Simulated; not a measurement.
# C8H14HfO3: one molecule under many settings

How do the results and run time of C8H14HfO3 respond when the settings are drawn wide?

Program: an electronic-structure code, Gaussian basis. Level of theory: the settings change from run to run. These are calculated values, not measurements.

### 1 The molecule

The geometry comes from an earlier relaxation with PBE0-D4 in a triple-zeta def2 set; it is a stationary point, not always the lowest conformer. Hf takes a core potential in def2 sets; no spin-orbit term is included.

SMILES `C[O][Hf]1234([O]C)([O]C)[C@H]5[C@@H]1[C@@H]2[C@@H]3[C@H]54`, 26 atoms, charge 0, spin multiplicity 1.

Atoms are counted from 1 here; the program's logs count them from 0.

Bond lengths: C1–O2 1.380 Å, C1–H13 1.097 Å, C1–H14 1.097 Å, C1–H15 1.099 Å, O2–Hf3 1.934 Å, Hf3–O4 1.936 Å, Hf3–O6 1.934 Å, Hf3–C8 2.537 Å, Hf3–C9 2.541 Å, Hf3–C10 2.540 Å, Hf3–C11 2.531 Å, Hf3–C12 2.539 Å, O4–C5 1.381 Å, C5–H16 1.099 Å, C5–H17 1.097 Å, C5–H18 1.097 Å, O6–C7 1.380 Å, C7–H19 1.097 Å and more. Angles: O2–C1–H13 110.9°, O2–C1–H14 110.9°, O2–C1–H15 111.4°, H13–C1–H14 107.9°, H13–C1–H15 107.8°, H14–C1–H15 107.8°, C1–O2–Hf3 165.3°, O2–Hf3–O4 105.5°, O2–Hf3–O6 105.5°, O2–Hf3–C8 105.0°, O2–Hf3–C9 136.7°, O2–Hf3–C10 133.0°, O2–Hf3–C11 100.6°, O2–Hf3–C12 85.7°, O4–Hf3–O6 105.5°, O4–Hf3–C8 90.9°, O4–Hf3–C9 87.5°, O4–Hf3–C10 115.0° and more.

### 2 r2SCANh/def2-TZVPP

Options: charge -1, multiplicity 2, atoms shaken by 0.15 Å.

Contents of in.yaml:

```yaml
crystal:
  periodic: [false, false, false]
  atoms:
    - {symbol: C, position_ang: [1.663548, 1.978547, 2.331684]}
    - {symbol: O, position_ang: [0.890114, 1.548912, 1.095455]}
    - {symbol: Hf, position_ang: [0.195659, 0.417717, -0.301620]}
    - {symbol: O, position_ang: [-1.547938, 1.508132, -0.593169]}
    - {symbol: C, position_ang: [-3.111516, 1.474485, -0.887758]}
    - {symbol: O, position_ang: [1.128347, 0.279124, -1.645708]}
    - {symbol: C, position_ang: [2.102413, 0.013203, -2.435721]}
    - {symbol: C, position_ang: [-1.243738, -1.221014, 1.481446]}
    - {symbol: C, position_ang: [-1.217302, -1.881632, -0.065685]}
    - {symbol: C, position_ang: [0.037044, -2.091125, -0.652972]}
    - {symbol: C, position_ang: [0.811169, -2.307067, 0.637918]}
    - {symbol: C, position_ang: [0.016068, -1.486471, 1.819720]}
    - {symbol: H, position_ang: [2.757464, 2.372916, 1.878530]}
    - {symbol: H, position_ang: [1.112238, 3.029565, 2.374014]}
    - {symbol: H, position_ang: [1.439868, 1.511406, 3.034139]}
    - {symbol: H, position_ang: [-3.326924, 0.411530, -0.617893]}
    - {symbol: H, position_ang: [-3.349815, 2.333805, -0.221202]}
    - {symbol: H, position_ang: [-3.294298, 1.414482, -1.868758]}
    - {symbol: H, position_ang: [1.578147, 0.277977, -3.696575]}
    - {symbol: H, position_ang: [2.967480, 0.315329, -2.739638]}
    - {symbol: H, position_ang: [2.088469, -1.091258, -2.774958]}
    - {symbol: H, position_ang: [-2.025633, -0.989738, 1.765289]}
    - {symbol: H, position_ang: [-1.954882, -2.008284, -0.722568]}
    - {symbol: H, position_ang: [0.511814, -2.621451, -1.387284]}
    - {symbol: H, position_ang: [1.816853, -2.264078, 0.869596]}
    - {symbol: H, position_ang: [0.314796, -0.868307, 2.713468]}
basis:
  gaussian: {orbitals: def2-TZVPP}
total_charge: -1
magnetization: {spin_polarized: true, initial_magnetization: 1}
hamiltonian: {xc: {name: r2SCANh}}
output: {forces: true}
```

Started as:

```sh
$ dft run in.yaml --threads 11 --pin off --events-out ev --progress --plain --max-ram 174080MiB --backend cuda --devices 0, --max-vram 75GiB
```

The log of the run, shortened:

```text
Functional definition: r2SCANh
  name "r2SCANh"
  cite "Bursch, Neugebauer, Ehlert & Grimme, J. Chem. Phys. 156, 134105 (2022) doi:10.1063/5.0086040"
  cite "Furness, Kaplan, Ning, Perdew & Sun, J. Phys. Chem. Lett. 11, 8208 (2020) doi:10.1021/acs.jpclett.0c02405"
  cite "Furness, Kaplan, Ning, Perdew & Sun, J. Phys. Chem. Lett. 11, 9248 (2020) doi:10.1021/acs.jpclett.0c03077"
  parent r2scan
[...]
3077 factors; their error is unknown
[...]
mean field -15960.19387215 eV, -586.5263065936 hartree, gradient 8.9e-5 eV, S^2 0.759576; 6 other end points of the search recorded, 0 dependent functions left out
[...]
reference -15960.19390266 eV, -586.5263077148 hartree; 50, 49 occupied and 543, 544 virtual orbitals, 3077 factors
Total energy: -15960.19390266 eV, -586.5263077148 hartree
Atom 0 at     1.663548     1.978547     2.331684 Å, force     2.096775    11.995901   -16.356852 eV/Å
Atom 1 at     0.890114     1.548912     1.095455 Å, force     2.388362     0.150559     2.647259 eV/Å
Atom 2 at     0.195659     0.417717    -0.301620 Å, force   -11.374651     0.222369    12.271389 eV/Å
Atom 3 at    -1.547938     1.508132    -0.593169 Å, force    -1.722966    -0.547759    -1.264995 eV/Å
Atom 4 at    -3.111516     1.474485    -0.887758 Å, force     5.047732    -1.442055     5.118346 eV/Å
Atom 5 at     1.128347     0.279124    -1.645708 Å, force     7.693899     1.007520    -8.633296 eV/Å
[...]
Atom 10 at     0.811169    -2.307067     0.637918 Å, force    -2.559140     3.569993     2.701875 eV/Å
Atom 11 at     0.016068    -1.486471     1.819720 Å, force     2.930606    -0.229108    -0.724575 eV/Å
Atom 12 at     2.757464     2.372916     1.878530 Å, force    -2.474678    -1.941244     2.049724 eV/Å
Atom 13 at     1.112238     3.029565     2.374014 Å, force     1.301674    -1.717908     0.893955 eV/Å
Atom 14 at     1.439868     1.511406     3.034139 Å, force    -2.415354    -8.035184    11.244520 eV/Å
Atom 15 at    -3.326924     0.411530    -0.617893 Å, force    -0.630618     1.080620     0.918294 eV/Å
Atom 16 at    -3.349815     2.333805    -0.221202 Å, force    -0.975038    -1.034669    -0.976911 eV/Å
Atom 17 at    -3.294298     1.414482    -1.868758 Å, force    -0.586582     1.211615    -3.925341 eV/Å
Atom 18 at     1.578147     0.277977    -3.696575 Å, force     0.917883    -0.113845     2.091466 eV/Å
Atom 19 at     2.967480     0.315329    -2.739638 Å, force     5.433626     3.285112     0.435242 eV/Å
Atom 20 at     2.088469    -1.091258    -2.774958 Å, force     0.246358     0.984690     1.307381 eV/Å
Atom 21 at    -2.025633    -0.989738     1.765289 Å, force   -13.088639     4.490981     5.499004 eV/Å
Atom 22 at    -1.954882    -2.008284    -0.722568 Å, force    -3.987598     0.022495    -1.961675 eV/Å
Atom 23 at     0.511814    -2.621451    -1.387284 Å, force    -0.099598    -1.091193    -2.473993 eV/Å
Atom 24 at     1.816853    -2.264078     0.869596 Å, force     2.430105    -0.100898    -0.398035 eV/Å
Atom 25 at     0.314796    -0.868307     2.713468 Å, force     0.928573    -1.502699    -0.531991 eV/Å
Dipole moment:     0.036605     0.311693     0.194154 e Å
```

It took 12 s on 1 × H100 with 11 threads of AMD EPYC 7R13, shared host; peak host memory 1.6 GiB.

Largest force 20.392 eV/Å, ⟨S²⟩ 0.760.

### 3 BHLYP/def2-TZVP

Options: the search for lower states set to off.

Contents of in.yaml:

```yaml
crystal:
  periodic: [false, false, false]
  atoms:
    - {symbol: C, position_ang: [1.511275, 2.127020, 2.199799]}
    - {symbol: O, position_ang: [0.912275, 1.530163, 1.108937]}
    - {symbol: Hf, position_ang: [0.059222, 0.303374, -0.118172]}
    - {symbol: O, position_ang: [-1.600132, 1.156745, -0.633309]}
    - {symbol: C, position_ang: [-2.948829, 1.364275, -0.844670]}
    - {symbol: O, position_ang: [1.161365, 0.312310, -1.707692]}
    - {symbol: C, position_ang: [1.939491, -0.071182, -2.781348]}
    - {symbol: C, position_ang: [-1.195151, -1.336660, 1.356562]}
    - {symbol: C, position_ang: [-1.240586, -1.873785, 0.048871]}
    - {symbol: C, position_ang: [0.070486, -2.228822, -0.321854]}
    - {symbol: C, position_ang: [0.931499, -1.907248, 0.752246]}
    - {symbol: C, position_ang: [0.145022, -1.366614, 1.792302]}
    - {symbol: H, position_ang: [2.511208, 2.496916, 1.942979]}
    - {symbol: H, position_ang: [0.917830, 2.978318, 2.554864]}
    - {symbol: H, position_ang: [1.619089, 1.421274, 3.035120]}
    - {symbol: H, position_ang: [-3.545223, 0.498104, -0.525054]}
    - {symbol: H, position_ang: [-3.302045, 2.238841, -0.284855]}
    - {symbol: H, position_ang: [-3.155591, 1.539983, -1.907434]}
    - {symbol: H, position_ang: [1.467673, 0.215567, -3.729040]}
    - {symbol: H, position_ang: [2.926252, 0.405755, -2.739232]}
    - {symbol: H, position_ang: [2.093817, -1.159112, -2.798534]}
    - {symbol: H, position_ang: [-2.038630, -0.960460, 1.917315]}
    - {symbol: H, position_ang: [-2.124527, -1.975476, -0.563885]}
    - {symbol: H, position_ang: [0.370764, -2.649908, -1.270211]}
    - {symbol: H, position_ang: [2.002634, -2.048022, 0.771832]}
    - {symbol: H, position_ang: [0.510804, -1.011337, 2.744471]}
basis:
  gaussian: {orbitals: def2-TZVP}
hamiltonian: {xc: {name: BHLYP}}
scf: {lower_state_search: off}
output: {forces: true}
```

The command is unchanged.

The log of the run, shortened:

```text
Functional definition: BHLYP
  name "BHLYP"
  cite "Becke, J. Chem. Phys. 98, 1372 (1993) doi:10.1063/1.464304"
  cite "Becke, Phys. Rev. A 38, 3098 (1988) doi:10.1103/PhysRevA.38.3098"
  cite "Lee, Yang & Parr, Phys. Rev. B 37, 785 (1988) doi:10.1103/PhysRevB.37.785"
[...]
3368 factors; their error is unknown
[...]
mean field -15971.83217753 eV, -586.9540064275 hartree, gradient 8.8e-6 eV, S^2 0.000000; 0 other end points of the search recorded, 0 dependent functions left out
[...]
reference -15971.83247894 eV, -586.9540175041 hartree; 49, 49 occupied and 416, 416 virtual orbitals, 3368 factors
Total energy: -15971.83247894 eV, -586.9540175041 hartree
Atom 0 at     1.511275     2.127020     2.199799 Å, force     0.090358     0.119300     0.150725 eV/Å
Atom 1 at     0.912275     1.530163     1.108937 Å, force     0.103721     0.101774     0.186857 eV/Å
[...]
Atom 18 at     1.467673     0.215567    -3.729040 Å, force     0.125865    -0.075690     0.274287 eV/Å
Atom 19 at     2.926252     0.405755    -2.739232 Å, force    -0.284485    -0.129249    -0.003440 eV/Å
Atom 20 at     2.093817    -1.159112    -2.798534 Å, force    -0.050588     0.304790     0.014995 eV/Å
Atom 21 at    -2.038630    -0.960460     1.917315 Å, force     0.259498    -0.124388    -0.168039 eV/Å
Atom 22 at    -2.124527    -1.975476    -0.563885 Å, force     0.275237     0.023272     0.192545 eV/Å
Atom 23 at     0.370764    -2.649908    -1.270211 Å, force    -0.095668     0.126897     0.298772 eV/Å
Atom 24 at     2.002634    -2.048022     0.771832 Å, force    -0.329813     0.032773    -0.001315 eV/Å
Atom 25 at     0.510804    -1.011337     2.744471 Å, force    -0.115970    -0.116324    -0.297396 eV/Å
Dipole moment:    -0.031879    -0.241755     0.103120 e Å
Checks for a lower state left out: stability, starts, cluster_reference, orbital_swaps, neighbouring_geometries, increment
```

Run time: 3.5 s. Hardware: 1 × H100 with 11 threads of AMD EPYC 7R13, shared host; peak host memory 1.3 GiB.

Largest force 0.370 eV/Å, dipole 1.27 D.

### 4 B2GP-PLYP/def2-mTZVPP

This run has relativity set to none, high accuracy.

in.yaml: that of step 3 with these lines changed.

```diff
@@ -30,5 +30,4 @@
 basis:
-  gaussian: {orbitals: def2-TZVP}
-hamiltonian: {xc: {name: BHLYP}}
-scf: {lower_state_search: off}
-output: {forces: true}
+  gaussian: {orbitals: def2-mTZVPP}
+hamiltonian: {xc: {name: B2GP-PLYP}, pseudopotentials: {relativity: none}}
+accuracy: high
```

The command is unchanged.

The log of the run, shortened:

```text
Functional definition: B2GP-PLYP
  name "B2GP-PLYP"
  cite "Karton, Tarnopolsky, Lamère, Schatz & Martin, J. Phys. Chem. A 112, 12868 (2008) doi:10.1021/jp801805p"
  cite "Becke, Phys. Rev. A 38, 3098 (1988) doi:10.1103/PhysRevA.38.3098"
  cite "Lee, Yang & Parr, Phys. Rev. B 37, 785 (1988) doi:10.1103/PhysRevB.37.785"
[...]
7281 factors; integrals over basis functions are off by at most 2.5e-6 eV
[...]
mean field -15937.14214057 eV, -585.6791710829 hartree, gradient 2.5e-8 eV, S^2 0.000000; 0 other end points of the search recorded, 0 dependent functions left out
11 core orbitals not correlated: weight in the atoms' cores, before any rotation towards them, 1.000 or more for the frozen orbitals, at most 0.000 for the correlated occupied ones
reference -15937.14217219 eV, -585.6791722450 hartree; 38, 38 occupied and 281, 281 virtual orbitals, 7281 factors
second order -64.76539842 eV of doubles, -0.00000000 eV of singles
Total energy: -15960.45771562 eV, -586.5360026623 hartree
```

It took 9 s on 1 × H100 with 11 threads of AMD EPYC 7R13, shared host; peak host memory 4 GiB.

### 5 B97/def2-TZVPD

Set apart from the defaults: atoms shaken by 0.15 Å.

Contents of in.yaml:

```yaml
crystal:
  periodic: [false, false, false]
  atoms:
    - {symbol: C, position_ang: [1.468848, 2.172446, 2.372085]}
    - {symbol: O, position_ang: [0.930274, 1.774671, 1.141771]}
    - {symbol: Hf, position_ang: [0.083726, 0.261170, 0.049000]}
    - {symbol: O, position_ang: [-2.003441, 1.089125, -0.728136]}
    - {symbol: C, position_ang: [-3.038468, 1.589273, -0.741226]}
    - {symbol: O, position_ang: [1.144573, 0.236033, -1.457334]}
    - {symbol: C, position_ang: [2.146556, -0.000966, -2.953346]}
    - {symbol: C, position_ang: [-1.063946, -1.142398, 1.127514]}
    - {symbol: C, position_ang: [-1.119326, -1.638104, -0.042643]}
    - {symbol: C, position_ang: [-0.078507, -2.340936, -0.516729]}
    - {symbol: C, position_ang: [0.948208, -2.096331, 0.900381]}
    - {symbol: C, position_ang: [0.136225, -1.389279, 2.030890]}
    - {symbol: H, position_ang: [2.568795, 2.475071, 1.681093]}
    - {symbol: H, position_ang: [0.897833, 2.870554, 2.196580]}
    - {symbol: H, position_ang: [1.749416, 1.206790, 2.916370]}
    - {symbol: H, position_ang: [-3.908781, 0.584977, -0.274935]}
    - {symbol: H, position_ang: [-3.388127, 2.352073, -0.501223]}
    - {symbol: H, position_ang: [-2.969943, 1.539924, -1.923046]}
    - {symbol: H, position_ang: [1.424082, 0.217946, -4.033148]}
    - {symbol: H, position_ang: [2.996056, 0.351603, -3.052023]}
    - {symbol: H, position_ang: [2.326024, -1.373867, -2.982675]}
    - {symbol: H, position_ang: [-1.933895, -0.937879, 1.966814]}
    - {symbol: H, position_ang: [-2.204356, -1.822701, -0.394318]}
    - {symbol: H, position_ang: [0.322349, -2.486438, -1.449440]}
    - {symbol: H, position_ang: [1.954531, -1.857882, 0.676482]}
    - {symbol: H, position_ang: [0.459493, -0.873164, 2.396020]}
basis:
  gaussian: {orbitals: def2-TZVPD}
hamiltonian: {xc: {name: B97}}
output: {forces: true}
```

The command is unchanged.

The log of the run, shortened:

```text
Functional definition: B97
  name "B97"
  cite "Becke, J. Chem. Phys. 107, 8554 (1997) doi:10.1063/1.475007"
[...]
      + integral(e_c_pw_opposite_spin*poly(b97_u_opposite, cos0, cos1, cos2))
3074 factors; their error is unknown
[...]
mean field -15952.91619384 eV, -586.2588568487 hartree, gradient 7.0e-5 eV, S^2 0.000000; 0 other end points of the search recorded, 0 dependent functions left out
[...]
reference -15952.91625409 eV, -586.2588590627 hartree; 49, 49 occupied and 536, 536 virtual orbitals, 3074 factors
Total energy: -15952.91625409 eV, -586.2588590627 hartree
Atom 0 at     1.468848     2.172446     2.372085 Å, force    10.510288    -7.599814    -3.769647 eV/Å
Atom 1 at     0.930274     1.774671     1.141771 Å, force    -2.767715    -5.240729    -3.872054 eV/Å
Atom 2 at     0.083726     0.261170     0.049000 Å, force    -0.456382     5.966966    -0.592983 eV/Å
[...]
Atom 16 at    -3.388127     2.352073    -0.501223 Å, force    -4.798401    12.771979     5.092253 eV/Å
Atom 17 at    -2.969943     1.539924    -1.923046 Å, force    -3.725232     1.287402    -0.084916 eV/Å
Atom 18 at     1.424082     0.217946    -4.033148 Å, force     1.937836    -0.378154     3.883275 eV/Å
Atom 19 at     2.996056     0.351603    -3.052023 Å, force     8.092329     4.402963     0.385825 eV/Å
Atom 20 at     2.326024    -1.373867    -2.982675 Å, force    -0.704149     4.402809     0.306638 eV/Å
Atom 21 at    -1.933895    -0.937879     1.966814 Å, force     1.121568    -0.010840    -3.214744 eV/Å
Atom 22 at    -2.204356    -1.822701    -0.394318 Å, force     1.694285     1.027192    -0.363846 eV/Å
Atom 23 at     0.322349    -2.486438    -1.449440 Å, force     0.659979    -0.939447    -2.011062 eV/Å
Atom 24 at     1.954531    -1.857882     0.676482 Å, force     1.560659    -0.722116     0.257025 eV/Å
Atom 25 at     0.459493    -0.873164     2.396020 Å, force    19.938082    31.285723    24.567308 eV/Å
Dipole moment:     1.070265    -0.469895    -0.208346 e Å
```

Wall time 8 s (1 × H100 with 11 threads of AMD EPYC 7R13, shared host); peak host memory 1.4 GiB.

Largest force 49.343 eV/Å, dipole 5.70 D.

### 6 RPBE/def2-TZVPD

Set apart from the defaults: charge +1, multiplicity 2, restricted open-shell orbitals.

Contents of in.yaml:

```yaml
crystal:
  periodic: [false, false, false]
  atoms:
    - {symbol: C, position_ang: [1.511275, 2.127020, 2.199799]}
    - {symbol: O, position_ang: [0.912275, 1.530163, 1.108937]}
    - {symbol: Hf, position_ang: [0.059222, 0.303374, -0.118172]}
    - {symbol: O, position_ang: [-1.600132, 1.156745, -0.633309]}
    - {symbol: C, position_ang: [-2.948829, 1.364275, -0.844670]}
    - {symbol: O, position_ang: [1.161365, 0.312310, -1.707692]}
    - {symbol: C, position_ang: [1.939491, -0.071182, -2.781348]}
    - {symbol: C, position_ang: [-1.195151, -1.336660, 1.356562]}
    - {symbol: C, position_ang: [-1.240586, -1.873785, 0.048871]}
    - {symbol: C, position_ang: [0.070486, -2.228822, -0.321854]}
    - {symbol: C, position_ang: [0.931499, -1.907248, 0.752246]}
    - {symbol: C, position_ang: [0.145022, -1.366614, 1.792302]}
    - {symbol: H, position_ang: [2.511208, 2.496916, 1.942979]}
    - {symbol: H, position_ang: [0.917830, 2.978318, 2.554864]}
    - {symbol: H, position_ang: [1.619089, 1.421274, 3.035120]}
    - {symbol: H, position_ang: [-3.545223, 0.498104, -0.525054]}
    - {symbol: H, position_ang: [-3.302045, 2.238841, -0.284855]}
    - {symbol: H, position_ang: [-3.155591, 1.539983, -1.907434]}
    - {symbol: H, position_ang: [1.467673, 0.215567, -3.729040]}
    - {symbol: H, position_ang: [2.926252, 0.405755, -2.739232]}
    - {symbol: H, position_ang: [2.093817, -1.159112, -2.798534]}
    - {symbol: H, position_ang: [-2.038630, -0.960460, 1.917315]}
    - {symbol: H, position_ang: [-2.124527, -1.975476, -0.563885]}
    - {symbol: H, position_ang: [0.370764, -2.649908, -1.270211]}
    - {symbol: H, position_ang: [2.002634, -2.048022, 0.771832]}
    - {symbol: H, position_ang: [0.510804, -1.011337, 2.744471]}
basis:
  gaussian: {orbitals: def2-TZVPD}
total_charge: 1
magnetization: {spin_polarized: false, initial_magnetization: 1}
hamiltonian: {xc: {name: RPBE}}
output: {forces: true}
```

Launched as before.

The log of the run, shortened:

```text
Functional definition: RPBE
  name "RPBE"
  cite "Hammer, Hansen & Nørskov, Phys. Rev. B 59, 7413 (1999) doi:10.1103/PhysRevB.59.7413"
  cite "Perdew, Burke & Ernzerhof, Phys. Rev. Lett. 77, 3865 (1996) doi:10.1103/PhysRevLett.77.3865"
[...]
3025 factors; their error is unknown
[...]
mean field -15976.70306781 eV, -587.1330083439 hartree, gradient 8.8e-6 eV, S^2 0.750000; 12 other end points of the search recorded, 0 dependent functions left out
[...]
reference -15976.70314686 eV, -587.1330112486 hartree; 49, 48 occupied and 536, 537 virtual orbitals, 3025 factors
Total energy: -15976.70314686 eV, -587.1330112486 hartree
Atom 0 at     1.511275     2.127020     2.199799 Å, force     0.446492     0.849732     0.385664 eV/Å
Atom 1 at     0.912275     1.530163     1.108937 Å, force    -0.148659    -0.398568     0.134926 eV/Å
[...]
Atom 16 at    -3.302045     2.238841    -0.284855 Å, force    -0.015507     0.309799     0.085950 eV/Å
Atom 17 at    -3.155591     1.539983    -1.907434 Å, force     0.018643     0.152571    -0.279978 eV/Å
Atom 18 at     1.467673     0.215567    -3.729040 Å, force    -0.186987    -0.015657    -0.199292 eV/Å
Atom 19 at     2.926252     0.405755    -2.739232 Å, force     0.228998     0.046394     0.090014 eV/Å
Atom 20 at     2.093817    -1.159112    -2.798534 Å, force    -0.010237    -0.270353     0.054356 eV/Å
Atom 21 at    -2.038630    -0.960460     1.917315 Å, force    -0.247875     0.030340     0.179109 eV/Å
Atom 22 at    -2.124527    -1.975476    -0.563885 Å, force    -0.244082    -0.098536    -0.130749 eV/Å
Atom 23 at     0.370764    -2.649908    -1.270211 Å, force     0.058324    -0.228667    -0.219107 eV/Å
Atom 24 at     2.002634    -2.048022     0.771832 Å, force     0.277339    -0.091049     0.031381 eV/Å
Atom 25 at     0.510804    -1.011337     2.744471 Å, force     0.082198    -0.024353     0.305361 eV/Å
Dipole moment:     0.019007    -0.261177     0.118751 e Å
```

Run time: 40 s. Hardware: 1 × H100 with 11 threads of AMD EPYC 7R13, shared host; peak host memory 1.4 GiB.

Largest force 1.334 eV/Å.

[end of part 1 of 2]
